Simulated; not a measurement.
# BN: shifting one sublattice, part 2 of 2

This session takes BN and sets out to measure how stiffly every N atom is held.

DFT PBE, scalar-relativistic, plane waves, PAW. The steps go on from the part before.

## 8. At x = 0.125 Å

input.yaml

```yaml
crystal:
  lattice:
    - [0.0, 1.813001, 1.813001]
    - [1.813001, 0.0, 1.813001]
    - [1.813001, 1.813001, 0.0]
  atoms:
    - { symbol: B, position: [0.0, 0.0, 0.0] }
    - { symbol: "N", position: [0.7844732297, 0.7155267703, 0.7844732297] }
basis:
  ecutwfc: 300.0
kpoints:
  mp_grid: { grid: [6, 6, 6] }
hamiltonian:
  xc: pbe
scf:
  occupations: { method: gaussian, width: 0.05 }
output:
  forces: true
  stress: true
  eigenvalues: true
```

Command:

```sh
$ dft run input.yaml --threads 1 --pin off --max-ram 2560MiB --backend cpu --events-out ev --progress --plain --runs-dir out
```

The program printed, shortened:

```text
Warning: basis.ecutwfc = 300 eV is below the records' recommended 420 eV, and the density's cutoff is lower with it unless basis.ecutrho_ratio is high enough to keep the records' density cutoff: compare with a run at a higher cutoff
Warning: RAYON_NUM_THREADS=1 ignored (pool sized by the plan → 1); use --threads N
[...]
Pseudopotentials: kind: paw
Pseudopotential: B, paw, valence charge 3, recommended cutoff 420 eV (normal), B.paw
Pseudopotential: N, paw, valence charge 5, recommended cutoff 420 eV (normal), N.paw
Functional definition: PBE
[...]
Crystal: 2 atoms, lattice volume = 11.919 Å³
Basis set: ecut = 300 eV, 137 PW (Γ), exchange–correlation on 30×30×30 points (8 copies of the dense FFT grid, shifted against one another)
Bands: 8, of which v1, the nominal top of the filled ones, is band 4 counted from 1 (3 counted from 0)
Symmetry: 4 space group operations
Space group: Imm2 (ITA 44), of the structure as read, at distance tolerance 2.3e-5 Å
k-points: 46 of 216 (time reversal used)
[...]
SCF iter   1: F=—  HF=-541.811026 eV  |F-HF|=—  |Δ(HF+E_count)|=         —  Δρ=1.25e-2  dr2=3.89e-3  ethr=1.77e-3  ⟨swp⟩=4.1  Hψ=2310  notcnv=0
[...]
SCF iter   6: F=-541.813363 eV  HF=-541.813363 eV  |F-HF|=1.20e-10  |Δ(HF+E_count)|=   2.19e-8  Δρ=1.93e-6  dr2=1.62e-10  ethr=1.92e-10  ⟨swp⟩=1.2  Hψ=1282  notcnv=0
[...]
SCF converged after 6 iterations
Free energy (F): -541.813363 eV
[...]
E sigma→0 (E₀):  -541.813363 eV
Fermi energy:    13.637168 eV
[...]
--- Forces (eV/Å), atoms counted from 1 ---
  atom   1  B     -0.00000000     2.98663648    -0.00000000
  atom   2  N      0.00000000    -2.98664134     0.00000000
[...]
--- Stress (GPa, compression-positive) ---
        3.686076      -0.000000       4.073127
       -0.000000       1.196710       0.000000
        4.073127       0.000000       3.686076
  P = ⅓ Tr σ = 2.8563 GPa (28.563 kbar)
--- Band table (eV; the first three rows and the last of 46) ---
  k-point 0: bands = ["-9.1279", "9.8150", "11.2059", "11.9888", "19.2248", "19.5783", "21.0091", "21.2234"]
[...]
```

Wall time 1.4 s (1 thread of Intel Xeon at 2.50GHz (Skylake/Cascade Lake), shared host); peak memory 0.27 GiB.

## 9. Point x = 0.438 Å

Changes to input.yaml since step 8:

```diff
@@ -7,3 +7,3 @@
     - { symbol: B, position: [0.0, 0.0, 0.0] }
-    - { symbol: "N", position: [0.7844732297, 0.7155267703, 0.7844732297] }
+    - { symbol: "N", position: [0.8706563041, 0.6293436959, 0.8706563041] }
 basis:
```

Command:

```sh
$ dft run input.yaml --threads 1 --pin off --max-ram 2560MiB --backend cpu --events-out ev --progress --plain --runs-dir out
```

The program printed, shortened:

```text
[...]
SCF converged after 6 iterations
Free energy (F): -540.132788 eV
[...]
E sigma→0 (E₀):  -540.132788 eV
Fermi energy:    12.960569 eV
[...]
--- Forces (eV/Å), atoms counted from 1 ---
  atom   1  B     -0.00000000     6.46412774     0.00000000
  atom   2  N     -0.00000000    -6.46414269     0.00000000
[...]
--- Stress (GPa, compression-positive) ---
       53.822311       0.000000      10.383449
        0.000000      34.569113       0.000000
       10.383449       0.000000      53.822311
  P = ⅓ Tr σ = 47.4046 GPa (474.046 kbar)
--- Band table (eV; the first three rows and the last of 46) ---
  k-point 0: bands = ["-9.2143", "6.3871", "12.1026", "12.1784", "18.2995", "20.6003", "21.3356", "25.2167"]
[...]
```

It took 1.2 s on 1 thread of Intel Xeon at 2.50GHz (Skylake/Cascade Lake), shared host; peak memory 0.27 GiB.

## 10. At x = 0.312 Å

Changes to input.yaml since step 9:

```diff
@@ -7,3 +7,3 @@
     - { symbol: B, position: [0.0, 0.0, 0.0] }
-    - { symbol: "N", position: [0.8706563041, 0.6293436959, 0.8706563041] }
+    - { symbol: "N", position: [0.8361830744, 0.6638169256, 0.8361830744] }
 basis:
```

Command:

```sh
$ dft run input.yaml --threads 1 --pin off --max-ram 2560MiB --backend cpu --events-out ev --progress --plain --runs-dir out
```

The program printed, shortened:

```text
Warning: basis.ecutwfc = 300 eV is below the records' recommended 420 eV, and the density's cutoff is lower with it unless basis.ecutrho_ratio is high enough to keep the records' density cutoff: compare with a run at a higher cutoff
Warning: RAYON_NUM_THREADS=1 ignored (pool sized by the plan → 1); use --threads N
[...]
[... 4 set-up lines as earlier in the session ...]
[...]
Crystal: 2 atoms, lattice volume = 11.919 Å³
Basis set: ecut = 300 eV, 137 PW (Γ), exchange–correlation on 30×30×30 points (8 copies of the dense FFT grid, shifted against one another)
Bands: 8, of which v1, the nominal top of the filled ones, is band 4 counted from 1 (3 counted from 0)
[... 2 set-up lines as earlier in the session ...]
k-points: 46 of 216 (time reversal used)
[...]
SCF iter   1: F=—  HF=-540.925397 eV  |F-HF|=—  |Δ(HF+E_count)|=         —  Δρ=1.32e-2  dr2=3.92e-3  ethr=1.77e-3  ⟨swp⟩=4.0  Hψ=2325  notcnv=0
[...]
SCF iter   6: F=-540.928827 eV  HF=-540.928827 eV  |F-HF|=6.54e-10  |Δ(HF+E_count)|=   2.99e-8  Δρ=4.24e-6  dr2=7.34e-10  ethr=3.71e-10  ⟨swp⟩=1.8  Hψ=1336  notcnv=0
[...]
SCF converged after 6 iterations
Free energy (F): -540.928827 eV
[...]
E sigma→0 (E₀):  -540.928827 eV
Fermi energy:    13.386402 eV
[...]
--- Forces (eV/Å), atoms counted from 1 ---
  atom   1  B     -0.00000000     6.03911123     0.00000000
  atom   2  N      0.00000000    -6.03912699     0.00000000
[...]
--- Stress (GPa, compression-positive) ---
       29.733302       0.000000       9.289057
       -0.000000      16.853120       0.000000
        9.289057       0.000000      29.733302
  P = ⅓ Tr σ = 25.4399 GPa (254.399 kbar)
--- Band table (eV; the first three rows and the last of 46) ---
  k-point 0: bands = ["-9.1799", "7.7147", "11.7815", "12.3598", "18.6931", "19.6213", "21.3385", "23.3922"]
[...]
```

Wall time 1.3 s (1 thread of Intel Xeon at 2.50GHz (Skylake/Cascade Lake), shared host); peak memory 0.27 GiB.

## 11. At x = 0.188 Å

Changes to input.yaml since step 10:

```diff
@@ -7,3 +7,3 @@
     - { symbol: B, position: [0.0, 0.0, 0.0] }
-    - { symbol: "N", position: [0.8361830744, 0.6638169256, 0.8361830744] }
+    - { symbol: "N", position: [0.8017098446, 0.6982901554, 0.8017098446] }
 basis:
```

Command:

```sh
$ dft run input.yaml --threads 1 --pin off --max-ram 2560MiB --backend cpu --events-out ev --progress --plain --runs-dir out
```

The program printed, shortened:

```text
[...]
SCF converged after 6 iterations
Free energy (F): -541.585607 eV
[...]
E sigma→0 (E₀):  -541.585607 eV
Fermi energy:    13.652562 eV
[...]
--- Forces (eV/Å), atoms counted from 1 ---
  atom   1  B     -0.00000000     4.26695481     0.00000000
  atom   2  N      0.00000000    -4.26695981     0.00000000
[...]
--- Stress (GPa, compression-positive) ---
       10.268323      -0.000000       6.026308
       -0.000000       4.906543       0.000000
        6.026308       0.000000      10.268323
  P = ⅓ Tr σ = 8.4811 GPa (84.811 kbar)
--- Band table (eV; the first three rows and the last of 46) ---
  k-point 0: bands = ["-9.1427", "9.1224", "11.3609", "12.2500", "19.1768", "19.3031", "21.2758", "21.7353"]
[...]
```

Run time: 1.2 s. Hardware: 1 thread of Intel Xeon at 2.50GHz (Skylake/Cascade Lake), shared host; peak memory 0.27 GiB.

## 12. At x = 0.062 Å

Changes to input.yaml since step 11:

```diff
@@ -7,3 +7,3 @@
     - { symbol: B, position: [0.0, 0.0, 0.0] }
-    - { symbol: "N", position: [0.8017098446, 0.6982901554, 0.8017098446] }
+    - { symbol: "N", position: [0.7672366149, 0.7327633851, 0.7672366149] }
 basis:
```

Command:

```sh
$ dft run input.yaml --threads 1 --pin off --max-ram 2560MiB --backend cpu --events-out ev --progress --plain --runs-dir out
```

The program printed, shortened:

```text
Warning: basis.ecutwfc = 300 eV is below the records' recommended 420 eV, and the density's cutoff is lower with it unless basis.ecutrho_ratio is high enough to keep the records' density cutoff: compare with a run at a higher cutoff
Warning: RAYON_NUM_THREADS=1 ignored (pool sized by the plan → 1); use --threads N
[...]
[... 4 set-up lines as earlier in the session ...]
[...]
Crystal: 2 atoms, lattice volume = 11.919 Å³
Basis set: ecut = 300 eV, 137 PW (Γ), exchange–correlation on 30×30×30 points (8 copies of the dense FFT grid, shifted against one another)
Bands: 8, of which v1, the nominal top of the filled ones, is band 4 counted from 1 (3 counted from 0)
[... 2 set-up lines as earlier in the session ...]
k-points: 46 of 216 (time reversal used)
[...]
SCF iter   1: F=—  HF=-541.953254 eV  |F-HF|=—  |Δ(HF+E_count)|=         —  Δρ=1.23e-2  dr2=3.79e-3  ethr=1.77e-3  ⟨swp⟩=4.2  Hψ=2314  notcnv=0
[...]
SCF iter   6: F=-541.955403 eV  HF=-541.955403 eV  |F-HF|=2.49e-11  |Δ(HF+E_count)|=   1.97e-8  Δρ=1.64e-6  dr2=1.73e-10  ethr=1.98e-10  ⟨swp⟩=1.2  Hψ=1212  notcnv=0
[...]
SCF converged after 6 iterations
Free energy (F): -541.955403 eV
[...]
E sigma→0 (E₀):  -541.955403 eV
Fermi energy:    13.510753 eV
[...]
--- Forces (eV/Å), atoms counted from 1 ---
  atom   1  B     -0.00000000     1.53701122    -0.00000000
  atom   2  N      0.00000000    -1.53701230     0.00000000
[...]
--- Stress (GPa, compression-positive) ---
       -0.367229      -0.000000       2.049823
        0.000000      -1.006620       0.000000
        2.049823       0.000000      -0.367229
  P = ⅓ Tr σ = -0.5804 GPa (-5.804 kbar)
--- Band table (eV; the first three rows and the last of 46) ---
  k-point 0: bands = ["-9.1182", "10.4736", "11.1079", "11.5893", "19.4550", "19.7741", "20.3727", "21.1738"]
[...]
```

Run time: 1.4 s. Hardware: 1 thread of Intel Xeon at 2.50GHz (Skylake/Cascade Lake), shared host; peak memory 0.27 GiB.

## 13. The scan collected

The scan, with free energies counted from the undisturbed cell:

| x (Å) | ΔE (meV/cell) | force on the moved atoms (eV/Å) | pressure (GPa) | gap on the mesh (eV) |
| --- | --- | --- | --- | --- |
| -0.500 | 2267.9 | 6.195 | 58.9 | 0.93 |
| -0.250 | 718.6 | 5.305 | 16.1 | 2.39 |
| 0.000 | 0.0 | 0.000 | -1.7 | 4.41 |
| 0.062 | 48.3 | -1.537 | -0.6 | 3.84 |
| 0.125 | 190.3 | -2.987 | 2.9 | 3.30 |
| 0.188 | 418.1 | -4.267 | 8.5 | 2.81 |
| 0.312 | 1074.8 | -6.039 | 25.4 | 2.05 |
| 0.375 | 1466.3 | -6.427 | 36.0 | 1.78 |
| 0.438 | 1870.9 | -6.464 | 47.4 | 1.37 |

Not run, since symmetry makes them alike: 0.500 repeats -0.500, -0.375 repeats 0.375, 0.250 repeats -0.250, -0.125 repeats 0.125. Energy, pressure and gap are the same there.

## 14. Results

The summary covers parts 1 to 2.

```
                                                        quantity        value
force constant along x, from the points at -0.250, 0 and 0.062 Å  23.92 eV/Å²
```

What this shows: Cutoff, mesh or smearing here differ from converged choices, so read the numbers with care. The restoring force grows by 23.92 eV/Å per Å near the site. The step of 0.25 Å is wide, so anharmonic terms mix in. No sampled point lies below the undisturbed cell. The gap on the mesh stays between 0.93 and 4.41 eV. The settings are coarse, so take the values as rough.
